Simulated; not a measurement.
# InSe: response to strain, part 2 of 2

InSe is deformed so: equal xx and yy strain of -1 %. What stress and forces result, by LAPW, PAW and all-electron datasets made for the crystal?

DFT PBE; a database cell (COD). «Crystal datasets» are all-electron PAW datasets made for this crystal. The steps go on from the part before.

## 5. All-electron PAW on datasets made for the crystal

A COD entry behind a cell of this session may itself be a prediction, so a difference from it is no test against experiment.

Input file input.yaml:

```yaml
crystal:
  lattice:
    - [1.9799996538, 1.1431533331, 8.31667]
    - [-1.9799996538, 1.1431533331, 8.31667]
    - [0.0, -2.2863066663, 8.31667]
  atoms:
    - { symbol: In, position: [0.0, 0.0, 0.0] }
    - { symbol: In, position: [0.1122, 0.1122, 0.1122] }
    - { symbol: Se, position: [0.6155, 0.6155, 0.6155] }
    - { symbol: Se, position: [0.83, 0.83, 0.83] }
kpoints:
  mp_grid: { grid: [7, 7, 7] }
scf:
  occupations: { method: fermi_dirac, width: 0.01 }
hamiltonian:
  xc: pbe
  pseudopotentials: { kind: all_electron, datasets: crystal }
output:
  forces: true
  stress: true
  eigenvalues: true
  efg: { contact_densities: true }
```

On the command line:

```bash
dft run input.yaml --threads 1 --pin off --max-ram 4096MiB --backend cpu --events-out ev --progress --plain --runs-dir out
```

The program printed:

```text
basis.fft_grid_basis auto: the FFT boxes are laid along the combinations [[1, 0, -1], [0, 1, -1], [0, 0, 1]] of the cell's own vectors, 3.960, 3.960 and 8.625 Å long. The dense box has 24×24×45 points. Along the cell's own vectors, as sized, it would have 45×45×45, 3.52 times as many. Of the 6 symmetry operations that the crystal satisfies within crystal.symmetry.tolerance (time reversal apart; of a slab, those that keep its plane) the dense box along the cell's own vectors carries 6, and the one as laid loses 4 of those. basis.fft_grid_basis: typed keeps the cell's own vectors: state it where this run's energies or levels are differenced outside the engine with another run's, or held beside a run that keeps those vectors.
hamiltonian.pseudopotentials.datasets: crystal makes datasets for this crystal and solves the spheres of its atoms anew in each pass: cutoff 240.0 eV, the density's 960.0 eV; for an error of 0.50 meV an atom under PBE, 2.0 meV for the cell; an energy difference from a run of another recipe may be off by several times the error for the cell, under r2SCAN by more, where some 0.1 meV an atom stays at smaller errors; Se in spheres of 1.238 Å, 6 of its electrons in bands, 10 on its site; In in spheres of 1.376 Å, 13 of its electrons in bands, 8 on its site; only band paths and densities of states list, in semicore columns, the levels of the semicore shells that are solved separately: 3d of Se, 4s of In, 4p of In
In: output.efg is read without spin–orbit coupling, which moves field gradients at and beside such atoms by some per cent and up to a factor of two; PAW files take it under magnetization.noncollinear and magnetization.spin_orbit
Engine: dft
Pseudopotentials: kind: all_electron
Pseudopotential: In, paw, valence charge 21, recommended cutoff 240 eV (normal), Koelling and Harmon's equation, gaussian nucleus
Pseudopotential: Se, paw, valence charge 16, recommended cutoff 240 eV (normal), Koelling and Harmon's equation, gaussian nucleus
Functional definition: PBE
  parameter kappa = 0.804
  parameter beta = 0.06672455060314922
  exchange = pbe_x(kappa = kappa, mu = beta*pi^2/3)
  correlation = pbe_c(beta = beta)
Crystal: 4 atoms, lattice volume = 112.946 Å³
Basis set: ecut = 240 eV, 915 PW (Γ), FFT grids on a1−a3, a2−a3, a3, exchange–correlation on 48×48×90 points (8 copies of the dense FFT grid, shifted against one another)
Bands: 23, of which v1, the nominal top of the filled ones, is band 19 counted from 1 (18 counted from 0)
Symmetry: 6 space group operations
Space group: R3m (ITA 160), of the structure as read, at distance tolerance 4.8e-5 Å
k-points: 44 of 343 (time reversal used)
Non-local potential: In, projectors of the file, l = 0: 1, l = 1: 1, l = 2: 2
Non-local potential: Se, projectors of the file, l = 0: 1, l = 1: 1
PAW form: soft (Blöchl's): semilocal exchange-correlation on the pseudo side does not see the compensation charge
PAW one-centre angular grid: In, 590 points (default); XC on its mesh's 1869 points in the sphere
PAW one-centre angular grid: Se, 110 points (default); XC on its mesh's 1869 points in the sphere
Initial density: superposition of atomic densities (neutral atoms: chi_scale 0, normalization atom)
Initial wavefunctions: pseudopotential atomic-orbital guess
Functional: x = pbe(κ = 0.804, μ = 0.2195149727645171), c = pbe(β = 0.06672455060314922)
iter 1 solved again at ethr=4.78e-3 eV; its pass at ethr=1.00e-1 eV (dr2=1.82e0 eV) is discarded
SCF iter   1: F=—  HF=-452345.607811 eV  |F-HF|=—  |Δ(HF+E_count)|=         —  Δρ=2.87e-2  dr2=1.83e0  ethr=4.78e-3  ⟨swp⟩=3.2  Hψ=5033  notcnv=0
preconditioner: auto → Resta (q_TF=auto, 2.275 Å⁻¹)  ε∞=3.8  [insulator: Δε(μ)=0.930 eV  Ē_g=12.982 eV  σ=0.010 eV  W_gap=1.00  n_scr=30 (ndim 8)  ℏωp=21.5 eV  f_vac=0.003  D(μ)=0.00/eV (n_scr^D=0)  ε∞_Penn≈3.8]
SCF iter   2: F=—  HF=-452345.245266 eV  |F-HF|=—  |Δ(HF+E_count)|=   3.63e-1  Δρ=1.40e-2  dr2=2.64e-1  ethr=4.78e-3  ⟨swp⟩=3.0  Hψ=2351  notcnv=0  defer=1
SCF iter   3: F=—  HF=-452345.218510 eV  |F-HF|=—  |Δ(HF+E_count)|=   2.68e-2  Δρ=5.35e-3  dr2=3.65e-2  ethr=6.94e-4  ⟨swp⟩=3.0  Hψ=2440  notcnv=0  defer=4
iter 4 solved again at ethr=6.98e-6 eV; its pass at ethr=9.60e-5 eV (dr2=2.65e-3 eV) is discarded
SCF iter   4: F=—  HF=-452345.223647 eV  |F-HF|=—  |Δ(HF+E_count)|=   5.14e-3  Δρ=1.41e-3  dr2=2.69e-3  ethr=6.98e-6  ⟨swp⟩=2.6  Hψ=4751  notcnv=0  defer=13
SCF iter   5: F=—  HF=-452345.224555 eV  |F-HF|=—  |Δ(HF+E_count)|=   9.09e-4  Δρ=5.85e-4  dr2=5.10e-4  ethr=6.98e-6  ⟨swp⟩=3.3  Hψ=2195  notcnv=0  defer=12
SCF iter   6: F=—  HF=-452345.225128 eV  |F-HF|=—  |Δ(HF+E_count)|=   5.73e-4  Δρ=2.18e-4  dr2=8.25e-5  ethr=1.34e-6  ⟨swp⟩=3.1  Hψ=2668  notcnv=0  defer=6
SCF iter   7: F=—  HF=-452345.225145 eV  |F-HF|=—  |Δ(HF+E_count)|=   1.65e-5  Δρ=7.42e-5  dr2=6.82e-6  ethr=2.17e-7  ⟨swp⟩=3.1  Hψ=2734  notcnv=0  defer=6
SCF iter   8: F=—  HF=-452345.225145 eV  |F-HF|=—  |Δ(HF+E_count)|=   7.48e-7  Δρ=2.88e-5  dr2=1.71e-6  ethr=1.79e-8  ⟨swp⟩=3.1  Hψ=2608  notcnv=0  defer=6
SCF iter   9: F=—  HF=-452345.225149 eV  |F-HF|=—  |Δ(HF+E_count)|=   3.33e-6  Δρ=1.08e-5  dr2=1.80e-7  ethr=4.50e-9  ⟨swp⟩=3.1  Hψ=2478  notcnv=0  defer=2
SCF iter  10: F=-452345.225149 eV  HF=-452345.225149 eV  |F-HF|=1.14e-8  |Δ(HF+E_count)|=   2.41e-7  Δρ=2.35e-6  dr2=8.67e-9  ethr=4.73e-10  ⟨swp⟩=3.0  Hψ=2160  notcnv=0  defer=2
SCF 1 converged in 10 iterations: F = -452345.225147 eV  dr2 = 8.67e-9
  Residual-converged pass: ⟨swp⟩=3.4  Hψ=2590  notcnv=0  max |occ|·‖R‖ = 6.6e-6 eV (tolerance 6.7e-6 eV)  dr2=8.83e-9  dr2_onsite=2.49e-9  max |Δocc| = 0.0e0
SCF converged after 10 iterations
Free energy (F): -452345.225147 eV
Harris-Foulkes:  -452345.225147 eV  (|F-HF|=1.14e-8)
Internal energy: -452345.225147 eV  (E = F + TS)
E sigma→0 (E₀):  -452345.225147 eV
Past the cutoff: the bands carry plane waves up to 1.75 times it, of which those up to 1.5 times it add -0.000334 eV an atom, each by itself; the spheres take 0.000438 eV an atom off the energy for waves past 1.75 times it
By the cutoff:   a pressure is off by up to 0.007 GPa (1.2 times the spheres' own share and the shells' term, over an atom's volume, and 0.004 GPa: a bound that held against runs at twice the plane waves)
Past the cutoffs: a stress includes 0.0026 GPa for waves and charges beyond them, in addition to the slope of what the spheres take
In the spheres:  the bands' charges fall short by 1.6e-6 e at most (sound up to 1e-3), those of shells solved beside the bands by 4.0e-8 e (sound up to 5e-4)
Fermi energy:    9.783682 eV
--- Per-component energies (eV) ---
  The terms above E_closure are by the made datasets' own strengths, without shells solved beside the bands.
--- Forces (eV/Å), atoms counted from 1 ---
  atom   1  In    -0.00000000    -0.00000000     0.39361759
  atom   2  In    -0.00000000     0.00000000    -0.38819933
  atom   3  Se    -0.00000000     0.00000000    -0.32446770
  atom   4  Se    -0.00000000    -0.00000000     0.31904998
  max |Σ_I F_I| component: 5.42e-7 eV/Å
--- Stress (GPa, compression-positive) ---
        4.639000       0.000000       0.000000
        0.000000       4.639000       0.000000
        0.000000       0.000000       3.153762
  P = ⅓ Tr σ = 4.1439 GPa (41.439 kbar)
  It holds what live shells' own plane waves past their cutoff add
--- PAW observables at the nuclei: V_zz in 10²¹ V/m², potentials from the cell's mean, atoms counted from 1 ---
  atom   1  In V_zz =   -10.689204   η = 0.0000   by run symmetry: allowed
            electrostatic potential = -7936.359905 V   contact ρ = 1132958.615909 e/Å³
  atom   2  In V_zz =   -10.706609   η = 0.0000   by run symmetry: allowed
            electrostatic potential = -7936.361170 V   contact ρ = 1132958.571545 e/Å³
  atom   3  Se V_zz =    -5.547848   η = 0.0000   by run symmetry: allowed
            electrostatic potential = -4710.389033 V   contact ρ = 262957.242898 e/Å³
  atom   4  Se V_zz =    -5.940873   η = 0.0000   by run symmetry: allowed
            electrostatic potential = -4710.387889 V   contact ρ = 262957.051073 e/Å³
--- Band table (eV; the first three rows and the last of 44) ---
  k-point 0: bands = ["-5.3207", "-5.1386", "-5.1386", "-5.0592", "-5.0592", "-5.0369", "-5.0369", "-4.8687", "-4.8630", "-4.8630", "-4.1990", "-3.7234", "3.0549", "6.0605", "7.8860", "8.2015", "8.2015", "8.3333", "8.3333", "11.3942"]
  k-point 1: bands = ["-5.3317", "-5.2158", "-5.1534", "-5.1343", "-5.0435", "-5.0428", "-5.0265", "-4.9043", "-4.8648", "-4.7939", "-3.9528", "-3.5233", "3.2159", "5.6758", "6.9979", "7.7463", "7.9408", "8.1163", "8.3623", "11.7440"]
  k-point 2: bands = ["-5.4197", "-5.2990", "-5.2550", "-5.1308", "-5.0563", "-5.0086", "-4.9962", "-4.9224", "-4.8679", "-4.7352", "-3.4106", "-3.0686", "3.4375", "4.7090", "5.6873", "7.4196", "7.4724", "7.6579", "8.4070", "11.3062"]
  k-point 43: bands = ["-5.3281", "-5.2055", "-5.1694", "-5.1346", "-5.0433", "-5.0428", "-5.0265", "-4.9094", "-4.8646", "-4.7938", "-3.8199", "-3.6670", "3.5315", "5.1264", "7.1006", "7.2919", "7.8665", "8.2014", "9.3590", "11.1135"]
```

Run time: 34 s. Hardware: 1 thread of Arm Neoverse V1, shared host; peak memory 0.82 GiB.

Read from it: pressure 4.14 GPa; gap on the k mesh 0.84 eV (an odd mesh misses the zone boundary); largest force 0.394 eV/Å; Vzz In1 -10.69 (η = 0.00), In2 -10.71 (η = 0.00), Se3 -5.55 (η = 0.00), Se4 -5.94 (η = 0.00) (10²¹ V/m²).

## 6. Side by side

Stress (GPa, compression positive):

| method | xx | yy | zz | yz | xz | xy |
| --- | --- | --- | --- | --- | --- | --- |
| LAPW | 4.64 | 4.64 | 3.16 | 0.00 | 0.00 | 0.00 |
| PAW | 4.63 | 4.63 | 3.15 | 0.00 | 0.00 | 0.00 |
| crystal datasets | 4.64 | 4.64 | 3.15 | 0.00 | 0.00 | 0.00 |

Forces (eV/Å):

| atom | LAPW x | LAPW y | LAPW z | PAW x | PAW y | PAW z | crystal datasets x | crystal datasets y | crystal datasets z |
| --- | --- | --- | --- | --- | --- | --- | --- | --- | --- |
| In1 | 0.000 | 0.000 | 0.394 | 0.000 | 0.000 | 0.393 | 0.000 | 0.000 | 0.394 |
| In2 | 0.000 | 0.000 | -0.388 | 0.000 | 0.000 | -0.388 | 0.000 | 0.000 | -0.388 |
| Se3 | 0.000 | 0.000 | -0.324 | 0.000 | 0.000 | -0.323 | 0.000 | 0.000 | -0.324 |
| Se4 | 0.000 | 0.000 | 0.319 | 0.000 | 0.000 | 0.318 | 0.000 | 0.000 | 0.319 |

| method | pressure (GPa) | gap on the k mesh (eV) | largest force (eV/Å) | Vzz In1 (10²¹ V/m²) | Vzz In2 (10²¹ V/m²) | Vzz Se3 (10²¹ V/m²) | SCF cycles, all passes |
| --- | --- | --- | --- | --- | --- | --- | --- |
| LAPW | 4.15 | 0.84 | 0.394 | – | – | – | 10 |
| PAW | 4.14 | 0.83 | 0.393 | -10.67 | -10.70 | -5.47 | 7 |
| crystal datasets | 4.14 | 0.84 | 0.394 | -10.69 | -10.71 | -5.55 | 10 |

## 7. Results

This closing draws on all 2 parts.

| quantity | value |
| --- | --- |
| pressure | LAPW 4.15, PAW 4.14, crystal datasets 4.14 GPa |
| largest shear or deviatoric stress (LAPW) | 0.99 GPa |

What this shows: The largest part of the stress beyond the pressure is 0.99 GPa in size, in the zz component; the atoms are carried along and not relaxed. No run of the undeformed cell stands beside it, so the pressure holds what the given cell had before the change. PAW: stress within 0.01 GPa of LAPW, forces within 1 meV/Å. Crystal datasets: stress within 0.01 GPa of LAPW, forces within 1 meV/Å.
